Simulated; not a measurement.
**As2H2 (quintet): correlated methods under varied settings**

Aim: run As2H2 (quintet) at one geometry under a spread of methods and options, and see what each costs and gives.

Program: an electronic-structure code, Gaussian basis. Level of theory: the settings change from run to run. These are calculated values, not measurements.

20 further runs of the same task are left out: 6 that didn't finish, 14 set aside as unsound or not needed. Runs told in other sessions of the task aren't counted.

### 1 The geometry

The geometry is a PBE0/def2-TZVP stationary point (not a proven minimum) of the parent state, kept for this charge and spin. No spin-orbit coupling is included. The filled d shell of As may be among the frozen orbitals whatever the setting's name suggests.

4 atoms, charge 0, spin multiplicity 5.

Atoms are counted from 1 here; the program's logs count them from 0.

Bond lengths: As1–As2 2.411 Å, As1–H3 1.530 Å, As2–H4 1.530 Å. Angles: As2–As1–H3 92.6°, As1–As2–H4 92.6°.

As a file:

```
As    0.0143   -0.0345    1.2049
As    0.0143    0.0345   -1.2049
H    -1.0614    1.0494    1.3056
H    -1.0614   -1.0494   -1.3056
```

### 2 BCCD on UHF/def2-SVP

in.yaml reads:

```yaml
crystal:
  periodic: [false, false, false]
  atoms:
    - {symbol: As, position_ang: [0.014278, -0.034459, 1.204926]}
    - {symbol: As, position_ang: [0.014281, 0.034458, -1.204926]}
    - {symbol: H, position_ang: [-1.061382, 1.049446, 1.305639]}
    - {symbol: H, position_ang: [-1.061448, -1.049378, -1.305639]}
basis:
  gaussian: {orbitals: def2-SVP}
magnetization: {spin_polarized: true, initial_magnetization: 4}
correlation: {method: bccd, electrons: outside_noble_gas, diis_vectors: 4}
```

Command:

```console
> dft run in.yaml --threads 1 --pin off --events-out ev --progress --plain --max-ram 2393MiB
```

Output (excerpt; [...] marks lines left out):

```text
Functional definition: HF
  name "HF"
  cite "Fock, Z. Phys. 61, 126 (1930) doi:10.1007/BF01340294"
  parent pbe
[...]
734 factors; integrals over basis functions are off by at most 1.2e-3 eV
[...]
mean field -121603.39249169 eV, -4468.8422483298 hartree, gradient 2.7e-6 eV, S^2 6.024983; 2 other end points of the search recorded, 0 dependent functions left out
determinant -121603.39249169 eV, -4468.8422483298 hartree, with singles and doubles -121608.98077648 eV, -4469.0476140078 hartree
determinant -121600.90972069 eV, -4468.7510081783 hartree, with singles and doubles -121606.84235504 eV, -4468.9690284696 hartree
determinant -121600.85065796 eV, -4468.7488376632 hartree, with singles and doubles -121606.89244828 eV, -4468.9708693620 hartree
28 core orbitals not correlated: weight in the atoms' cores, before any rotation towards them, 1.000 or more for the frozen orbitals, at most 0.000 for the correlated occupied ones
reference -121603.39249169 eV, -4468.8422483298 hartree; 8, 4 occupied and 38, 42 virtual orbitals, 734 factors
second order -4.58733403 eV of doubles, -0.00000000 eV of singles
cycle   1  -5.58324477 eV  change    5.0e-3 eV  update   3.7e-3
[...]
cycle   9  -5.58219736 eV  change   -1.8e-6 eV  update   7.7e-6
Total energy: -121608.97468905 eV, -4469.0473902990 hartree
```

It took 8 s on 1 thread of Intel Xeon Platinum 8488C, shared host.

From the report: ⟨S²⟩ of the determinant 6.025 (pure quintet: 6.00); correlation -5.5822 eV; largest double amplitude 0.04.

### 3 HF (ROHF)/6-31G*

Changes to in.yaml since step 2:

```diff
@@ -8,4 +8,5 @@
 basis:
-  gaussian: {orbitals: def2-SVP}
-magnetization: {spin_polarized: true, initial_magnetization: 4}
-correlation: {method: bccd, electrons: outside_noble_gas, diis_vectors: 4}
+  gaussian: {orbitals: "6-31G*"}
+magnetization: {spin_polarized: false, initial_magnetization: 4}
+hamiltonian: {xc: hf}
+output: {orbitals: {seedname: orbitals}}
```

The command is unchanged.

Output:

```text
Functional definition: HF
  name "HF"
  cite "Fock, Z. Phys. 61, 126 (1930) doi:10.1007/BF01340294"
  parent pbe
  exchange = exact_x
  correlation = 0
726 factors; integrals over basis functions are off by at most 1.1e-3 eV
mean field evaluation 1: about -121601.4176 eV, gradient 9.1e0 eV
mean field evaluation 2: about -121601.4782 eV, gradient 9.1e0 eV
mean field evaluation 4: about -121602.4277 eV, gradient 1.8e0 eV
mean field evaluation 8: about -121602.4442 eV, gradient 9.5e-2 eV
mean field -121602.44435280 eV, -4468.8074048683 hartree, gradient 6.3e-5 eV, S^2 6.000000; 0 other end points of the search recorded, 0 dependent functions left out
reference -121602.44435280 eV, -4468.8074048683 hartree; 36, 32 occupied and 38, 42 virtual orbitals, 726 factors
Total energy: -121602.44435280 eV, -4468.8074048683 hartree
```

Wall time 1.9 s (1 thread of Intel Xeon Platinum 8488C, shared host).

### 4 CCSD on UHF/6-31G

Changes to in.yaml since step 3:

```diff
@@ -8,5 +8,6 @@
 basis:
-  gaussian: {orbitals: "6-31G*"}
-magnetization: {spin_polarized: false, initial_magnetization: 4}
-hamiltonian: {xc: hf}
-output: {orbitals: {seedname: orbitals}}
+  gaussian: {orbitals: 6-31G, point_charges: [{charge: 0.50, position_ang: [3.972, 0.288, 0.596]}]}
+magnetization: {spin_polarized: true, initial_magnetization: 4}
+correlation: {method: ccsd, electrons: valence}
+scf: {lower_state_search: off}
+output: {forces: true}
```

Launched as before.

Output (excerpt; [...] marks lines left out):

```text
Functional definition: HF
  name "HF"
  cite "Fock, Z. Phys. 61, 126 (1930) doi:10.1007/BF01340294"
  parent pbe
[...]
570 factors; integrals over basis functions are off by at most 3.7e-4 eV
[...]
mean field -121599.31679914 eV, -4468.6924693912 hartree, gradient 8.4e-6 eV, S^2 6.020719; 0 other end points of the search recorded, 0 dependent functions left out
18 core orbitals not correlated: weight in the atoms' cores, before any rotation towards them, 1.000 or more for the frozen orbitals, at most 0.000 for the correlated occupied ones
reference -121599.31679914 eV, -4468.6924693912 hartree; 18, 14 occupied and 26, 30 virtual orbitals, 570 factors
second order -10.02721835 eV of doubles, -0.00000000 eV of singles
cycle   1  -9.73263546 eV  change    2.9e-1 eV  update   6.6e-2
[...]
cycle  15  -10.07425142 eV  change   -4.3e-7 eV  update   5.8e-7
[...]
Total energy: -121609.39105056 eV, -4469.0626913022 hartree
Atom 0 at     0.014278    -0.034459     1.204926 Å, force     0.174675    -0.327122     6.834784 eV/Å
Atom 1 at     0.014281     0.034458    -1.204926 Å, force     0.114952     0.339152    -6.822510 eV/Å
Atom 2 at    -1.061382     1.049446     1.305639 Å, force    -0.140423     0.232377     0.122245 eV/Å
Atom 3 at    -1.061448    -1.049378    -1.305639 Å, force    -0.140601    -0.240968    -0.145222 eV/Å
Dipole moment:    -0.211845    -0.005302    -0.043362 e Å
Checks for a lower state left out: starts, cluster_reference, orbital_swaps, neighbouring_geometries, increment
```

Run time: 10 s. Hardware: 1 thread of Intel Xeon Platinum 8488C, shared host; peak memory 0.25 GiB.

From the report: ⟨S²⟩ of the determinant 6.021 (pure quintet: 6.00); correlation -10.0743 eV; T1 0.008; largest double amplitude 0.04.

### 5 CASSCF(4,10)/cc-pVDZ

in.yaml reads:

```yaml
crystal:
  periodic: [false, false, false]
  atoms:
    - {symbol: As, position_ang: [0.014278, -0.034459, 1.204926]}
    - {symbol: As, position_ang: [0.014281, 0.034458, -1.204926]}
    - {symbol: H, position_ang: [-1.061382, 1.049446, 1.305639]}
    - {symbol: H, position_ang: [-1.061448, -1.049378, -1.305639]}
basis:
  gaussian: {orbitals: cc-pVDZ}
magnetization: {spin_polarized: false, initial_magnetization: 4}
correlation: {active_space: {window: {electrons: 4, orbitals: 10}, states: [{multiplicity: 5, weights: [0.5, 1]}], root: 1}}
output: {forces: true}
```

Launched as before.

Output (excerpt; [...] marks lines left out):

```text
Functional definition: HF
  name "HF"
  cite "Fock, Z. Phys. 61, 126 (1930) doi:10.1007/BF01340294"
  parent pbe
[...]
1291 factors; integrals over basis functions are off by at most 1.3e-7 eV
[...]
mean field -121616.77775138 eV, -4469.3341475506 hartree, gradient 3.7e-6 eV, S^2 6.000000; 0 other end points of the search recorded, 0 dependent functions left out
reference -121616.77775138 eV, -4469.3341475506 hartree; 36, 32 occupied and 28, 32 virtual orbitals, 1291 factors
state -121616.52613527 eV, -4469.3249008289 hartree
state -121614.90868590 eV, -4469.2654606610 hartree
[...]
WARN: the results are in doubt because the forces break the atoms' symmetry
Total energy: -121614.90868590 eV, -4469.2654606610 hartree
Atom 0 at     0.014278    -0.034459     1.204926 Å, force     3.073065    -3.112452    -1.110678 eV/Å
Atom 1 at     0.014281     0.034458    -1.204926 Å, force     0.263492    -0.654043    -0.316147 eV/Å
Atom 2 at    -1.061382     1.049446     1.305639 Å, force    -3.552454     3.590568     1.413165 eV/Å
Atom 3 at    -1.061448    -1.049378    -1.305639 Å, force     0.215898     0.175928     0.013659 eV/Å
Dipole moment:     0.224374    -0.352623    -0.180093 e Å
In doubt: the forces break the atoms' symmetry
```

Run time: 22 s. Hardware: 1 thread of Intel Xeon Platinum 8488C, shared host; peak memory 0.38 GiB.

From the report: 210 determinants; active occupations (of the averaged states) 1.00, 1.00, 0.99, 0.66, 0.34, 0.00, 0.00, 0.00, 0.00, 0.00. Mind the lines of doubt at the end of the log.

### 6 NEVPT2(6,8)/cc-pVDZ

Changes to in.yaml since step 5:

```diff
@@ -10,3 +10,3 @@
 magnetization: {spin_polarized: false, initial_magnetization: 4}
-correlation: {active_space: {window: {electrons: 4, orbitals: 10}, states: [{multiplicity: 5, weights: [0.5, 1]}], root: 1}}
+correlation: {method: sc_nevpt2, electrons: outside_noble_gas, active_space: {window: {electrons: 6, orbitals: 8}, states: [{multiplicity: 5, weights: [0.5, 1]}]}}
 output: {forces: true}
```

The command is unchanged.

Output (excerpt; [...] marks lines left out):

```text
Functional definition: HF
  name "HF"
  cite "Fock, Z. Phys. 61, 126 (1930) doi:10.1007/BF01340294"
  parent pbe
[...]
1291 factors; integrals over basis functions are off by at most 1.3e-7 eV
[...]
mean field -121616.77775138 eV, -4469.3341475506 hartree, gradient 3.7e-6 eV, S^2 6.000000; 0 other end points of the search recorded, 0 dependent functions left out
reference -121616.77775138 eV, -4469.3341475506 hartree; 36, 32 occupied and 28, 32 virtual orbitals, 1291 factors
state -121617.12652684 eV, -4469.3469648122 hartree
state -121615.46349183 eV, -4469.2858494029 hartree
state -121617.12652684 eV, -4469.3469648122 hartree; corrected -121621.56271852 eV, -4469.5099918495 hartree
state -121615.46349183 eV, -4469.2858494029 hartree; corrected -121619.77568781 eV, -4469.4443196823 hartree
[...]
WARN: the results are in doubt because the forces break the atoms' symmetry
WARN: the results are in doubt because close orbitals or states may skew the forces
Total energy: -121620.37136471 eV, -4469.4662104047 hartree
Atom 0 at     0.014278    -0.034459     1.204926 Å, force     2.320553    -2.425976     1.964794 eV/Å
Atom 1 at     0.014281     0.034458    -1.204926 Å, force    -0.054910    -0.121034    -2.377991 eV/Å
Atom 2 at    -1.061382     1.049446     1.305639 Å, force    -2.399145     2.464625     0.436580 eV/Å
Atom 3 at    -1.061448    -1.049378    -1.305639 Å, force     0.133502     0.082385    -0.023383 eV/Å
Dipole moment:     0.107804    -0.179846    -0.245521 e Å
In doubt: the forces break the atoms' symmetry
In doubt: close orbitals or states may skew the forces
```

Run time: 30 s. Hardware: 1 thread of Intel Xeon Platinum 8488C, shared host; peak memory 0.35 GiB.

From the report: 448 determinants; active occupations (of the averaged states) 1.89, 1.07, 1.00, 1.00, 0.65, 0.38, 0.01, 0.01. The program marks this result as in doubt; its last lines say why.

### 7 All runs side by side

 † marks a result that the program doubts.

| level | correlated | functions | energy (eV) | time |
| --- | --- | --- | --- | --- |
| BCCD on UHF/def2-SVP | outside noble gas | 74 | -121608.9747 | 8 s |
| HF (ROHF)/6-31G* |  | 74 | -121602.4444 | 1.9 s |
| CCSD on UHF/6-31G (beside a point charge) | valence | 62 | -121609.3911 | 10 s |
| CASSCF(4,10)/cc-pVDZ (excited root 1 of an average) † |  | 64 | -121614.9087 | 22 s |
| NEVPT2(6,8)/cc-pVDZ (mean of several states) † | outside noble gas | 64 | -121620.3714 | 30 s |

### 8 What came out

| quantity | value |
| --- | --- |
| runs | 5 |
| quickest | HF (ROHF)/6-31G*, 1.9 s |
| slowest | NEVPT2(6,8)/cc-pVDZ (mean of several states) †, 30 s |

Total energies in different bases, with other cores or another treatment of relativity can't be set against each other. «valence» and «outside noble gas» are the program's key words; the logs give how many orbitals each freezes, and for Ga to Kr the 3d shell needn't follow the word's plain sense. NEVPT2(6,8)/cc-pVDZ (mean of several states) † took 16 times as long as HF (ROHF)/6-31G*; the jobs differ in more than the method.
